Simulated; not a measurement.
A run of the program:

File input.yaml:

```yaml
crystal:
  lattice:
    - [0.0, 2.9495355677, 2.9495355677]
    - [2.9495355677, 0.0, 2.9495355677]
    - [2.9495355677, 2.9495355677, 0.0]
  atoms:
    - { symbol: Pd, position: [0.0, 0.0, 0.0] }
    - { symbol: Al, position: [0.75, 0.75, 0.75] }
    - { symbol: Al, position: [0.25, 0.25, 0.25] }
hamiltonian:
  xc: r2scan
  pseudopotentials: { kind: paw }
kpoints:
  mp_grid: { grid: [8, 8, 8] }
scf:
  occupations: { method: fermi_dirac, width: 0.05 }
output:
  forces: true
  stress: true
  eigenvalues: true
relax:
  f_tol: 0.01
  max_steps: 40
  cell: { stress_tol: 0.05 }
```

Potentials or basis: built-in PAW.

Command:

```sh
$ dft run input.yaml --threads 2 --pin off --max-ram 5632MiB --backend cpu --events-out ev --progress --plain --runs-dir out
```

Hardware: 2 threads of AMD EPYC 7R43 64-Core Processor (Zen 3), with other jobs on the host.

Problem. How long does it take, and how much memory?

Solution. Run time: 11 s on 2 threads of AMD EPYC 7R43 64-Core Processor (Zen 3), on a shared host, peak memory 0.52 GiB. Counts: scf iterations 17, plane waves 1291, k points 29, bands 16, ion steps 3.
